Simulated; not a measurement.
# Mn²⁺ in [Ar] 3d5: an all-electron calculation

Aim: the levels, the sizes of the orbitals and the parts of the energy of the manganese ion Mn2+.

Program: a radial shooting solver on a logarithmic mesh, Libxc functionals. Level of theory: Dirac Kohn-Sham, PBE, spin-unpolarised, spherical densities, finite nucleus; open shells are shared between the two j in proportion to 2j + 1. These are calculated values, not measurements, unless marked.

## 1. Starting point

| Item | Value |
| --- | --- |
| element | manganese (Z = 25) |
| charge | +2 |
| electrons | 23 |
| configuration | [Ar] 3d5 |
| nuclear rms radius | 3.7057 fm |

Outer shells as boxes (Hund's rule):

Mn²⁺
```
[Ar] core
3d [↑ ][↑ ][↑ ][↑ ][↑ ]
```

## 2. Self-consistent calculation

Input:

```text
Z 25
configuration [Ar] 3d5
relativity Dirac
functional pbe,pbe
spin unpolarised
j_filling average
nucleus finite rms 3.7057 fm
c 137.035999084
```

On the command line:

```bash
$ python run_ks.py task.json out
```

This one command runs every case of the session in turn.

What does the calculation give?

**Answer**, as computed:

```
                        quantity                   value
                    total energy     -1157.42975 hartree
exchange-correlation share of it                  4.46 %
                            −T/E                  1.0128
          highest occupied level       3d5/2, -24.268 eV
    most extended occupied level  3d5/2, <r> = 1.15 bohr
 radius at density 0.001 e/bohr³               3.10 bohr
    maxima of the radial density                       3
         ionisation energy, NIST         33.67 (exp.) eV
```

What this shows: The radial density shows 3 maxima for 3 occupied principal shells. −T/E is 1.013: with relativity the kinetic term as defined here no longer equals −E. The top level binds by 24.268 eV, 72 % of the NIST ionisation energy of 33.67 eV; the potential of a semilocal functional falls off too fast, so its top eigenvalue is too shallow. Spin polarisation and multiplet splitting are left out.

**Sources of the measured values.**

From NIST: ionisation energy of Mn²⁺ 33.668 ± 0.012 eV.

Time and hardware: the run behind this took 0.07 s of wall time on one thread of Arm Neoverse V2. The host was shared, so the time is rough.
